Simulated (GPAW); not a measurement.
Write an ASE script for GPAW 26.7.0 that does the following.

```yaml
Task: equation of state
Functional: LDA
Potentials_or_basis: the program's PAW data sets (release 1.2.1) made for this functional
Cutoff: 600 eV
Basis: pw
k_mesh: 5 × 5 × 1
Occupations: fermi-dirac, width 0.05 eV
Spin: no spin polarisation
Maxiter: 150
Eos_scales: "[0.94, 0.96, 0.98, 1.0, 1.02, 1.04, 1.06]"
```

Crystal: Ge2Sb2Te5.

```
CELL_PARAMETERS angstrom
4.29406 0.00000 0.00000
-2.14703 3.71877 0.00000
0.00000 0.00000 17.10135
ATOMIC_POSITIONS crystal
Te 0.66667 0.33333 0.41989
Te 0.33333 0.66667 0.58011
Te 0.33333 0.66667 0.20154
Te 0.66667 0.33333 0.79846
Te 0.00000 0.00000 0.00000
Sb 0.00000 0.00000 0.32007
Sb 0.00000 0.00000 0.67993
Ge 0.66667 0.33333 0.10290
Ge 0.33333 0.66667 0.89711
```

The cell comes from a database or a generator and needn't be the stable form of this composition.

These files were run (other wordings do the same):

run.py

```python
from ase import Atoms
from ase.eos import EquationOfState
from ase.io import Trajectory
from ase.units import GPa
from gpaw import GPAW, PW

atoms = Atoms(['Te', 'Te', 'Te', 'Te', 'Te', 'Sb', 'Sb', 'Ge', 'Ge'],
              cell=[[4.2940644248, 0.0, 0.0],
                    [-2.1470322124, 3.7187688774, 0.0],
                    [0.0, 0.0, 17.101346]],
              scaled_positions=[[0.6666666667, 0.3333333333, 0.419892],
                                [0.3333333333, 0.6666666667, 0.580108],
                                [0.3333333333, 0.6666666667, 0.201542],
                                [0.6666666667, 0.3333333333, 0.798458],
                                [0.0, 0.0, 0.0],
                                [0.0, 0.0, 0.320068],
                                [0.0, 0.0, 0.679932],
                                [0.6666666667, 0.3333333333, 0.102895],
                                [0.3333333333, 0.6666666667, 0.897105]],
              pbc=True)

traj = Trajectory('eos.traj', 'w')
volumes, energies = [], []
for x in [0.94, 0.96, 0.98, 1.0, 1.02, 1.04, 1.06]:
    a = atoms.copy()
    a.set_cell(atoms.cell * x**(1 / 3), scale_atoms=True)
    calc = GPAW(mode=PW(600),
                xc='LDA',
                kpts={'size': (5, 5, 1), 'gamma': True},
                occupations={'name': 'fermi-dirac', 'width': 0.05},
                nbands=56,
                convergence={'density': 1e-05, 'energy': 1e-05},
                maxiter=150,
                txt=f'eos-{x:.2f}.txt')
    a.calc = calc
    energies.append(a.get_potential_energy(force_consistent=True))
    volumes.append(a.get_volume())
    p = -a.get_stress()[:3].mean() / GPa
    calc.write(f'eos-{x:.2f}.gpw')
    traj.write(a)
    print(f'{x:.2f} {volumes[-1]:10.4f} A^3 {energies[-1]:14.6f} eV {p:9.3f} GPa', flush=True)

v0, e0, B = EquationOfState(volumes, energies, eos='birchmurnaghan').fit()
print(f'V0 = {v0:.4f} A^3, E0 = {e0:.6f} eV, B0 = {B / GPa:.2f} GPa')
```

Potentials or basis: the program's PAW data sets (release 1.2.1) made for this functional, pw.

Launch:

```console
$ OMP_NUM_THREADS=1 python run.py
```

It gave:

The equilibrium volume is 28.12 Å³/atom (rough: see the caveat) and the bulk modulus at fixed shape and positions is 59 GPa (rough).

Caveat: the k mesh is coarse (spacing up to 0.37 Å⁻¹), so the values aren't converged; the minimum lies near or beyond the end of the volumes run; the cell was scaled at fixed shape and fractional positions, which overstates the stiffness of a crystal with free parameters, most of all of layers and chains.

Wall time 3.5 min on 1 thread of Intel(R) Xeon(R) Platinum 8488C (Sapphire Rapids), on a shared host, peak memory 0.5 GiB.
